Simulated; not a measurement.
# ZrGe4Mo: from a guess to a relaxed structure, part 3 of 3

Where does this trial cell of ZrGe4Mo go when cell and atoms are let free?

DFT PBE, scalar-relativistic, plane waves, PAW. Earlier steps stand in the parts before.

## 6. Variant: hubbard.sites [{species: Zr, l: d, u_eff: 3.0}], hubbard.double_counting fll

The input, input.yaml:

```yaml
crystal:
  lattice:
    - [0.0, 3.7782657642, 3.7782657642]
    - [3.7782657642, 0.0, 3.7782657642]
    - [3.7782657642, 3.7782657642, 0.0]
  atoms:
    - { symbol: Zr, position: [0.25, 0.25, 0.25] }
    - { symbol: Ge, position: [0.624948932, 0.1251532039, 0.624948932] }
    - { symbol: Ge, position: [0.1251532039, 0.624948932, 0.624948932] }
    - { symbol: Ge, position: [0.624948932, 0.624948932, 0.1251532039] }
    - { symbol: Ge, position: [0.624948932, 0.624948932, 0.624948932] }
    - { symbol: Mo, position: [0.0, 0.0, 0.0] }
basis:
  ecutwfc: 420
kpoints:
  mp_grid: { grid: [10, 10, 10] }
hamiltonian:
  xc: pbe
  hubbard: { sites: [{ species: Zr, l: d, u_eff: 3.0 }], double_counting: fll }
scf:
  occupations: { method: gaussian, width: 0.1 }
output:
  forces: true
  eigenvalues: true
  stress: true
relax:
  adjacent_minimum: "off"
  f_tol: 0.01
  max_steps: 80
  cell: { stress_tol: 0.05 }
```

The run is started by

```
dft run input.yaml --threads 1 --pin off --max-ram 2560MiB --backend cpu --events-out ev --progress --plain --runs-dir out
```

Output:

```text
Warning: RAYON_NUM_THREADS=1 ignored (pool sized by the plan → 1); use --threads N
Zr: projections on atomic orbitals take those of the free atom [Ar 3d10] 4s2 4p6 4d2 5s2, of charge +0.00 (hamiltonian.pseudopotentials.projection_atoms); the dataset's partial waves leave at most 4.4e-6 of an orbital's norm unspanned inside its sphere
Ge: projections on atomic orbitals take those of the free atom [Ar] 3d10 4s2 4p2, of charge +0.00 (hamiltonian.pseudopotentials.projection_atoms); the dataset's partial waves leave at most 1.2e-6 of an orbital's norm unspanned inside its sphere
Mo: projections on atomic orbitals take those of the free atom [Ar 3d10] 4s2 4p6 4d5 5s1, of charge +0.00 (hamiltonian.pseudopotentials.projection_atoms); the dataset's partial waves leave at most 6.0e-6 of an orbital's norm unspanned inside its sphere
Engine: dft, x86_64-unknown-linux-gnu
Pseudopotentials: kind: paw
Pseudopotential: Zr, paw, valence charge 12, recommended cutoff 420 eV (normal), Zr.paw
Pseudopotential: Ge, paw, valence charge 14, recommended cutoff 420 eV (normal), Ge.paw
Pseudopotential: Mo, paw, valence charge 14, recommended cutoff 420 eV (normal), Mo.paw
Functional definition: PBE
  parameter kappa = 0.804
  parameter beta = 0.06672455060314922
  exchange = pbe_x(kappa = kappa, mu = beta*pi^2/3)
  correlation = pbe_c(beta = beta)
Crystal: 6 atoms, lattice volume = 107.872 Å³
Basis set: ecut = 420 eV, 2085 PW (Γ), exchange–correlation on 72×72×72 points (8 copies of the dense FFT grid, shifted against one another)
Bands: 50, of which v1, the nominal top of the filled ones, is band 41 counted from 1 (40 counted from 0)
Symmetry: 24 space group operations
Space group: F-43m (ITA 216), of the structure as read, at distance tolerance 4.8e-5 Å
k-points: 47 of 1000 (time reversal used)
Non-local potential: Zr, projectors of the file, l = 0: 3, l = 1: 2, l = 2: 2, l = 3: 2
Non-local potential: Ge, projectors of the file, l = 0: 2, l = 1: 2, l = 2: 3, l = 3: 1
Non-local potential: Mo, projectors of the file, l = 0: 3, l = 1: 2, l = 2: 2, l = 3: 1
PAW form: soft (Blöchl's): semilocal exchange-correlation on the pseudo side does not see the compensation charge
PAW one-centre angular grid: Zr, 590 points (default); XC on 64 Gauss nodes
PAW one-centre angular grid: Ge, 590 points (default); XC on 64 Gauss nodes
PAW one-centre angular grid: Mo, 590 points (default); XC on 64 Gauss nodes
Initial density: superposition of atomic densities (chi_scale 0.1, normalization cell, long waves kept (reshape's long-wave potential 0.00 eV rms))
Initial wavefunctions: pseudopotential atomic-orbital guess
Functional: x = pbe(κ = 0.804, μ = 0.2195149727645171), c = pbe(β = 0.06672455060314922)
SCF iter   1: F=—  HF=-26318.131492 eV  |F-HF|=—  |Δ(HF+E_count)|=         —  Δρ=1.16e-1  dr2=4.01e1  ethr=3.10e-3  ⟨swp⟩=5.9  Hψ=7455  notcnv=0
preconditioner: auto → Kerker (q_TF=auto, 2.606 Å⁻¹)  [metal: Δε(μ)=0.016 eV  Ē_g=19.562 eV  σ=0.100 eV  W_gap=0.09  n_scr=26 (ndim 8)  ℏωp=30.3 eV  f_vac=0.000  D(μ)=4.44/eV (n_scr^D=26)]
SCF iter   2: F=—  HF=-26315.022015 eV  |F-HF|=—  |Δ(HF+E_count)|=    3.11e0  Δρ=5.92e-2  dr2=9.85e0  ethr=3.10e-3  ⟨swp⟩=3.0  Hψ=5315  notcnv=0  defer=120
SCF iter   3: F=—  HF=-26314.378230 eV  |F-HF|=—  |Δ(HF+E_count)|=   6.44e-1  Δρ=2.04e-2  dr2=5.05e-1  ethr=3.10e-3  ⟨swp⟩=2.2  Hψ=3291  notcnv=0  defer=121
SCF iter   4: F=—  HF=-26314.340242 eV  |F-HF|=—  |Δ(HF+E_count)|=   3.80e-2  Δρ=1.12e-2  dr2=3.09e-1  ethr=6.16e-4  ⟨swp⟩=2.0  Hψ=3077  notcnv=0  defer=122
SCF iter   5: F=—  HF=-26314.316593 eV  |F-HF|=—  |Δ(HF+E_count)|=   2.36e-2  Δρ=4.49e-3  dr2=4.66e-2  ethr=3.77e-4  ⟨swp⟩=2.0  Hψ=2508  notcnv=0  defer=122
SCF iter   6: F=—  HF=-26314.314143 eV  |F-HF|=—  |Δ(HF+E_count)|=   2.45e-3  Δρ=2.86e-3  dr2=1.69e-2  ethr=5.69e-5  ⟨swp⟩=1.1  Hψ=2244  notcnv=0  defer=122
SCF iter   7: F=—  HF=-26314.312375 eV  |F-HF|=—  |Δ(HF+E_count)|=   1.77e-3  Δρ=2.03e-3  dr2=7.54e-3  ethr=2.06e-5  ⟨swp⟩=1.2  Hψ=2266  notcnv=0  defer=122
SCF iter   8: F=—  HF=-26314.311456 eV  |F-HF|=—  |Δ(HF+E_count)|=   9.19e-4  Δρ=3.60e-4  dr2=2.75e-4  ethr=9.19e-6  ⟨swp⟩=2.0  Hψ=2611  notcnv=0  defer=122
SCF iter   9: F=—  HF=-26314.311422 eV  |F-HF|=—  |Δ(HF+E_count)|=   3.37e-5  Δρ=1.59e-4  dr2=5.27e-5  ethr=3.35e-7  ⟨swp⟩=2.0  Hψ=2473  notcnv=0  defer=119
SCF iter  10: F=—  HF=-26314.311412 eV  |F-HF|=—  |Δ(HF+E_count)|=   1.05e-5  Δρ=1.31e-5  dr2=2.74e-7  ethr=6.43e-8  ⟨swp⟩=2.0  Hψ=2576  notcnv=0  defer=120
SCF iter  11: F=-26314.311412 eV  HF=-26314.311412 eV  |F-HF|=4.70e-9  |Δ(HF+E_count)|=   8.80e-9  Δρ=1.82e-6  dr2=5.84e-9  ethr=1.22e-10  ⟨swp⟩=10.3  Hψ=9281  notcnv=0
SCF 1 converged in 11 iterations: F = -26314.311412 eV  dr2 = 5.84e-9
relax step   1: F+E_penalty+E_count = -26314.31141158 eV  Δ(F+E_penalty+E_count) = +0.000e0 eV  max|allowed force component| = 4.720e-2 eV/Å  Δτ_max = 0.0000 Å  P = +1.431 GPa  Ω = 107.872 Å³  (11 SCF iters, dr2 threshold 1.00e-7 eV, accepted)
Crystal: 6 atoms, lattice volume = 110.114 Å³
Basis set: ecut = 420 eV, 2109 PW (Γ), exchange–correlation on 72×72×72 points (8 copies of the dense FFT grid, shifted against one another)
Initial density: handed on by an earlier stage of this run
Initial wavefunctions: those handed on with the density
iter 1 solved again at ethr=3.70e-5 eV; its pass at ethr=3.10e-3 eV (dr2=3.04e-2 eV) is discarded
SCF iter   1: F=—  HF=-26314.320168 eV  |F-HF|=—  |Δ(HF+E_count)|=         —  Δρ=3.15e-3  dr2=3.25e-2  ethr=3.70e-5  ⟨swp⟩=1.8  Hψ=9393  notcnv=0
preconditioner: auto → Kerker (q_TF=auto, 2.597 Å⁻¹)  [metal: Δε(μ)=0.038 eV  Ē_g=19.645 eV  σ=0.100 eV  W_gap=0.21  n_scr=26 (ndim 8)  ℏωp=30.0 eV  f_vac=0.000  D(μ)=2.99/eV (n_scr^D=14)]
SCF iter   2: F=—  HF=-26314.318763 eV  |F-HF|=—  |Δ(HF+E_count)|=   1.40e-3  Δρ=2.27e-3  dr2=1.34e-2  ethr=3.70e-5  ⟨swp⟩=2.0  Hψ=2559  notcnv=0
SCF iter   3: F=—  HF=-26314.317774 eV  |F-HF|=—  |Δ(HF+E_count)|=   9.89e-4  Δρ=6.02e-4  dr2=8.70e-4  ethr=1.63e-5  ⟨swp⟩=1.9  Hψ=2454  notcnv=0
SCF iter   4: F=—  HF=-26314.317662 eV  |F-HF|=—  |Δ(HF+E_count)|=   1.12e-4  Δρ=1.70e-4  dr2=3.41e-5  ethr=1.06e-6  ⟨swp⟩=2.0  Hψ=2720  notcnv=0
SCF iter   5: F=—  HF=-26314.317670 eV  |F-HF|=—  |Δ(HF+E_count)|=   7.72e-6  Δρ=9.34e-5  dr2=1.14e-5  ethr=4.16e-8  ⟨swp⟩=2.0  Hψ=4231  notcnv=0
SCF iter   6: F=—  HF=-26314.317667 eV  |F-HF|=—  |Δ(HF+E_count)|=   3.23e-6  Δρ=2.79e-5  dr2=9.82e-7  ethr=1.39e-8  ⟨swp⟩=2.0  Hψ=4001  notcnv=0
SCF iter   7: F=—  HF=-26314.317667 eV  |F-HF|=—  |Δ(HF+E_count)|=   1.28e-7  Δρ=1.85e-5  dr2=9.51e-7  ethr=7.32e-10  ⟨swp⟩=5.1  Hψ=8300  notcnv=0
SCF iter   8: F=-26314.317667 eV  HF=-26314.317667 eV  |F-HF|=1.50e-9  |Δ(HF+E_count)|=   6.89e-8  Δρ=2.09e-6  dr2=4.97e-9  ethr=7.32e-10  ⟨swp⟩=2.0  Hψ=6857  notcnv=0
SCF 2 converged in 8 iterations: F = -26314.317667 eV  dr2 = 4.97e-9
relax step   2: F+E_penalty+E_count = -26314.31766674 eV  Δ(F+E_penalty+E_count) = -6.255e-3 eV  max|allowed force component| = 1.485e-5 eV/Å  Δτ_max = 0.0039 Å  P = -0.527 GPa  Ω = 110.114 Å³  energy of the carried Pulay correction = -4.475e-4 eV  (8 SCF iters, dr2 threshold 6.00e-7 eV, accepted)
Crystal: 6 atoms, lattice volume = 109.510 Å³
iter 1 solved again at ethr=2.64e-6 eV; its pass at ethr=3.10e-3 eV (dr2=2.17e-3 eV) is discarded
SCF iter   1: F=—  HF=-26314.318993 eV  |F-HF|=—  |Δ(HF+E_count)|=         —  Δρ=8.15e-4  dr2=2.12e-3  ethr=2.64e-6  ⟨swp⟩=3.0  Hψ=9496  notcnv=0
preconditioner: auto → Kerker (q_TF=auto, 2.600 Å⁻¹)  [metal: Δε(μ)=0.035 eV  Ē_g=19.644 eV  σ=0.100 eV  W_gap=0.19  n_scr=26 (ndim 8)  ℏωp=30.1 eV  f_vac=0.000  D(μ)=2.95/eV (n_scr^D=14)]
SCF iter   2: F=—  HF=-26314.318896 eV  |F-HF|=—  |Δ(HF+E_count)|=   9.66e-5  Δρ=5.85e-4  dr2=8.87e-4  ethr=2.59e-6  ⟨swp⟩=2.0  Hψ=2556  notcnv=0
SCF iter   3: F=—  HF=-26314.318831 eV  |F-HF|=—  |Δ(HF+E_count)|=   6.52e-5  Δρ=1.50e-4  dr2=5.15e-5  ethr=1.08e-6  ⟨swp⟩=1.9  Hψ=2451  notcnv=0
SCF iter   4: F=—  HF=-26314.318819 eV  |F-HF|=—  |Δ(HF+E_count)|=   1.26e-5  Δρ=4.43e-5  dr2=2.33e-6  ethr=6.28e-8  ⟨swp⟩=2.0  Hψ=2706  notcnv=0
SCF iter   5: F=-26314.318818 eV  HF=-26314.318819 eV  |F-HF|=7.32e-7  |Δ(HF+E_count)|=   4.84e-7  Δρ=2.20e-5  dr2=5.93e-7  ethr=7.32e-10  ⟨swp⟩=5.2  Hψ=8997  notcnv=0
SCF 3 converged in 5 iterations: F = -26314.318818 eV  dr2 = 5.93e-7
relax step   3: F+E_penalty+E_count = -26314.31881849 eV  Δ(F+E_penalty+E_count) = -1.152e-3 eV  max|allowed force component| = 4.461e-3 eV/Å  Δτ_max = 0.0003 Å  P = -0.021 GPa  Ω = 109.510 Å³  energy of the carried Pulay correction = -3.279e-4 eV  (5 SCF iters, dr2 threshold 6.00e-7 eV, accepted)
Initial wavefunctions: pseudopotential atomic-orbital guess (no wavefunctions were taken with the density)
iter 1 solved again at ethr=6.25e-8 eV; its pass at ethr=3.10e-3 eV (dr2=5.13e-5 eV) is discarded
SCF iter   1: F=—  HF=-26314.318165 eV  |F-HF|=—  |Δ(HF+E_count)|=         —  Δρ=5.31e-4  dr2=7.18e-6  ethr=6.25e-8  ⟨swp⟩=3.0  Hψ=12969  notcnv=0
preconditioner: auto → Kerker (q_TF=auto, 2.600 Å⁻¹)  [metal: Δε(μ)=0.036 eV  Ē_g=19.649 eV  σ=0.100 eV  W_gap=0.20  n_scr=26 (ndim 8)  ℏωp=30.1 eV  f_vac=0.000  D(μ)=2.96/eV (n_scr^D=14)]
SCF iter   2: F=—  HF=-26314.318894 eV  |F-HF|=—  |Δ(HF+E_count)|=   7.29e-4  Δρ=2.70e-4  dr2=2.12e-6  ethr=8.76e-9  ⟨swp⟩=1.0  Hψ=2350  notcnv=0
SCF iter   3: F=—  HF=-26314.319142 eV  |F-HF|=—  |Δ(HF+E_count)|=   2.48e-4  Δρ=5.69e-5  dr2=3.22e-6  ethr=2.59e-9  ⟨swp⟩=2.0  Hψ=2590  notcnv=0
SCF iter   4: F=—  HF=-26314.319149 eV  |F-HF|=—  |Δ(HF+E_count)|=   7.00e-6  Δρ=3.30e-6  dr2=1.40e-8  ethr=2.59e-9  ⟨swp⟩=2.0  Hψ=2519  notcnv=0
SCF iter   5: F=—  HF=-26314.319149 eV  |F-HF|=—  |Δ(HF+E_count)|=   7.21e-9  Δρ=1.83e-6  dr2=2.58e-9  ethr=1.71e-11  ⟨swp⟩=2.1  Hψ=4246  notcnv=0
SCF iter   6: F=—  HF=-26314.319149 eV  |F-HF|=—  |Δ(HF+E_count)|=   2.00e-9  Δρ=5.55e-7  dr2=7.32e-10  ethr=3.15e-12  ⟨swp⟩=2.8  Hψ=3989  notcnv=0
SCF iter   7: F=—  HF=-26314.319149 eV  |F-HF|=—  |Δ(HF+E_count)|=  2.91e-11  Δρ=1.65e-7  dr2=7.46e-11  ethr=1.00e-12  ⟨swp⟩=2.8  Hψ=3790  notcnv=0
SCF iter   8: F=-26314.319149 eV  HF=-26314.319149 eV  |F-HF|=7.28e-12  |Δ(HF+E_count)|=    0.00e0  Δρ=3.33e-8  dr2=2.48e-12  ethr=1.00e-12  ⟨swp⟩=3.0  Hψ=6365  notcnv=0
SCF 4 converged in 8 iterations: F = -26314.319149 eV  dr2 = 2.48e-12
relax step   4: F+E_penalty+E_count = -26314.31914866 eV  Δ(F+E_penalty+E_count) = -3.302e-4 eV  max|allowed force component| = 4.467e-3 eV/Å  Δτ_max = 0.0000 Å  P = -0.022 GPa  Ω = 109.510 Å³  stress off target by 2.20e-2 GPa  SCF on the basis re-selected at this cell (its energy is not comparable with the rows above)  (8 SCF iters)
basis re-selected at this cell: Δ(F+E_penalty+E_count) = -3.302e-4 eV, ΔP = -0.001 GPa vs the last step (what re-selecting the basis moved, of the pressure what is left beyond the Pulay correction that the steps carried, after the strain that the cell walked since its last selection, with what the two solves' SCF thresholds leave and, on support functions, any second-order correction that the steps lacked; it is no measure of the basis error at this ecutwfc). This SCF's stress stands 2.20e-2 GPa from its target on what of the cell is left free (relax.cell.stress_tol is 5.00e-2 GPa) and its largest allowed force component is 4.47e-3 eV/Å (relax.f_tol is 1.00e-2 eV/Å): within both
SCF converged after 8 iterations
Free energy (F): -26314.319149 eV
Harris-Foulkes:  -26314.319149 eV  (|F-HF|=7.28e-12)
Internal energy: -26314.304362 eV  (E = F + TS)
E sigma→0 (E₀):  -26314.311755 eV
Entropy (-TS):   -0.014787 eV (-2.465 meV/atom)
Fermi energy:    14.155494 eV
--- Per-component energies (eV) ---
  E_band       = -550.326924
  E_kinetic    = 1215.744664
  E_local      = -10096.490634  (includes V_loc(G=0)·N_el)
  E_nonlocal   = 1891.130188
  E_hartree    = 4287.443668
  E_xc         = -647.925195
  E_vxc        = -678.687152  (∫ρ·V_xc dr)
  E_hubbard    = 2.952210  (on-site DFT+U / exact-exchange correction)
  E_vhub       = 1.661150  (the Hubbard potential's part of the band-sum identity)
  E_paw        = -14225.454518  (= ΣΔE_a)
  E_vpaw       = -1458.573872  (= ΣTr[D̂ρ^β])
  E_aug_tail   = 0.001428  (compensation charges beyond the density's cutoff)
  E_ewald      = -8741.706174
  E_smearing   = -0.014787  (= −TS)
  E_closure    = -0.000000  (closes the sum)
  Σ components = -26314.319149   (vs F -26314.319149, Δ=0.00e0)
--- Forces (eV/Å), atoms counted from 1 ---
  atom   1  Zr     0.00000000    -0.00000000    -0.00000000
  atom   2  Ge    -0.00446697     0.00446697    -0.00446697
  atom   3  Ge     0.00446697    -0.00446697    -0.00446697
  atom   4  Ge    -0.00446697    -0.00446697     0.00446697
  atom   5  Ge     0.00446697     0.00446697     0.00446697
  atom   6  Mo    -0.00000000    -0.00000000    -0.00000000
  max |Σ_I F_I| component: 2.98e-17 eV/Å
--- Stress (GPa, compression-positive) ---
       -0.021971       0.000000       0.000000
        0.000000      -0.021971      -0.000000
        0.000000      -0.000000      -0.021971
  P = ⅓ Tr σ = -0.0220 GPa (-0.220 kbar)
--- Band table (eV; the first three rows and the last of 47) ---
  k-point 0: bands = ["-46.8162", "-36.1384", "-20.8867", "-20.8867", "-20.8867", "-14.1128", "-14.1128", "-14.1128", "-10.8553", "-10.7622", "-10.7622", "-10.7622", "-10.7466", "-10.7466", "-10.6077", "-10.6077", "-10.6077", "-10.5675", "-10.5675", "-10.5675", "-10.5529", "-10.5529", "-10.5529", "-10.5445", "-10.5445", "-10.4743", "-10.4743", "-10.4743", "0.8171", "7.4555", "7.5357", "7.5357", "7.5357", "9.4774", "9.4774", "9.4774", "10.2824", "10.2824", "13.4274", "14.0170", "14.0170", "14.0170", "15.4638", "15.4638", "16.9248", "16.9248", "16.9248", "17.6069", "17.6069", "17.6069"]
  k-point 1: bands = ["-46.8161", "-36.1384", "-20.8869", "-20.8868", "-20.8868", "-14.1131", "-14.1127", "-14.1127", "-10.8506", "-10.7609", "-10.7590", "-10.7590", "-10.7434", "-10.7434", "-10.6082", "-10.6064", "-10.6064", "-10.5732", "-10.5680", "-10.5680", "-10.5544", "-10.5544", "-10.5530", "-10.5452", "-10.5452", "-10.4798", "-10.4798", "-10.4743", "0.8852", "6.5002", "7.4358", "7.4358", "8.2813", "9.5900", "9.5900", "9.6603", "10.4125", "10.4125", "13.6666", "13.9806", "13.9806", "14.0580", "15.4107", "15.4107", "16.2645", "16.6268", "16.6268", "17.6235", "17.6235", "18.0684"]
  k-point 2: bands = ["-46.8158", "-36.1384", "-20.8872", "-20.8869", "-20.8869", "-14.1140", "-14.1126", "-14.1126", "-10.8379", "-10.7562", "-10.7540", "-10.7540", "-10.7296", "-10.7296", "-10.6097", "-10.6028", "-10.6028", "-10.5892", "-10.5705", "-10.5705", "-10.5592", "-10.5592", "-10.5531", "-10.5462", "-10.5462", "-10.4951", "-10.4951", "-10.4743", "1.0838", "5.5268", "7.2232", "7.2232", "8.4604", "9.8165", "9.8165", "10.4820", "10.8019", "10.8019", "13.6687", "13.8810", "13.8810", "14.5966", "15.2517", "15.2517", "15.6589", "16.1389", "16.1389", "17.6017", "17.6017", "18.3952"]
  k-point 46: bands = ["-46.8143", "-36.1384", "-20.8881", "-20.8878", "-20.8873", "-14.1151", "-14.1137", "-14.1125", "-10.7471", "-10.7452", "-10.7257", "-10.7247", "-10.6618", "-10.6603", "-10.6425", "-10.6403", "-10.5994", "-10.5983", "-10.5921", "-10.5916", "-10.5677", "-10.5674", "-10.5638", "-10.5627", "-10.5498", "-10.5495", "-10.5279", "-10.5278", "2.8289", "2.8539", "6.1150", "6.1445", "10.0034", "10.0410", "11.0249", "11.0993", "12.5954", "12.8355", "13.1742", "13.7669", "13.9374", "14.0679", "14.4292", "14.7764", "15.5036", "16.0632", "16.5280", "16.8666", "16.9032", "17.8113"]
Occupation matrices written to <dir>
--- Relaxed structure (3 steps of the walk, 3 accepted, 1 SCFs on fresh bases) ---
  F+E_penalty+E_count = -26314.31914866 eV   max|allowed force component| = 4.467e-3 eV/Å   (the final SCF, on the basis selected at the relaxed cell)
  cell:  # Å, volume = 109.5098 Å³
    - [-1.2611045781416585e-33, 3.7972949399228915, 3.7972949399228915]
    - [3.7972949399228915, -5.254602408923577e-34, 3.7972949399228915]
    - [3.7972949399228915, 3.7972949399228915, -1.815226286719054e-34]
  atoms:
    - { symbol: Zr, position: [0.25, 0.25, 0.25] }
    - { symbol: Ge, position: [0.6252204252681631, 0.12433872419551095, 0.6252204252681632] }
    - { symbol: Ge, position: [0.12433872419551095, 0.6252204252681631, 0.6252204252681632] }
    - { symbol: Ge, position: [0.6252204252681631, 0.6252204252681631, 0.12433872419551095] }
    - { symbol: Ge, position: [0.6252204252681631, 0.6252204252681631, 0.6252204252681631] }
    - { symbol: Mo, position: [-6.931122134881242e-18, -6.91199162650959e-18, -6.968187494851326e-18] }
```

It took 4 min on 1 thread of Intel Xeon at 2.50GHz (Skylake/Cascade Lake), shared host; peak memory 0.67 GiB.

```
    run     ending                                                     energy change  pressure (GPa)  gap (eV)  force (eV/Å)  cycles     time
 step 5  converged                                                                 0             0.0      0.00          0.01       -  2.3 min
variant  converged  +506.9 meV/atom (Hubbard term changed: no physical gain or loss)             0.0      0.00          0.01       -    4 min
```

Changing the Hubbard U and double counting of the Hubbard term moves the energy by +506.9 meV/atom, and the final volume goes from 107.83 to 109.51 Å³. The U term adds an energy of its own, so the shift says nothing about which run is better.

## 7. Results

What follows sums up all 3 parts. Changes of volume or cell count from the first structure of part 1.

```
                              quantity                                                                      value
symmetry at the end (tolerance 0.05 Å)                                                space group F-43m (No. 216)
                     conventional cell  a = 7.556 Å, b = 7.556 Å, c = 7.556 Å, α = 90.00°, β = 90.00°, γ = 90.00°
                                volume                                                              17.97 Å³/atom
              energy over the elements                                                              +0.41 eV/atom
                       gap on the mesh                                                               none (metal)
```

**Reading.** The space group F-43m (No. 216) is kept, and the volume per atom grows by 8.7 % from the first guess. The formation energy is positive, so the separate elements lie lower. No finished test with a distortion of lower symmetry is shown, so the end may be a saddle point. Other magnetic orders were not searched.
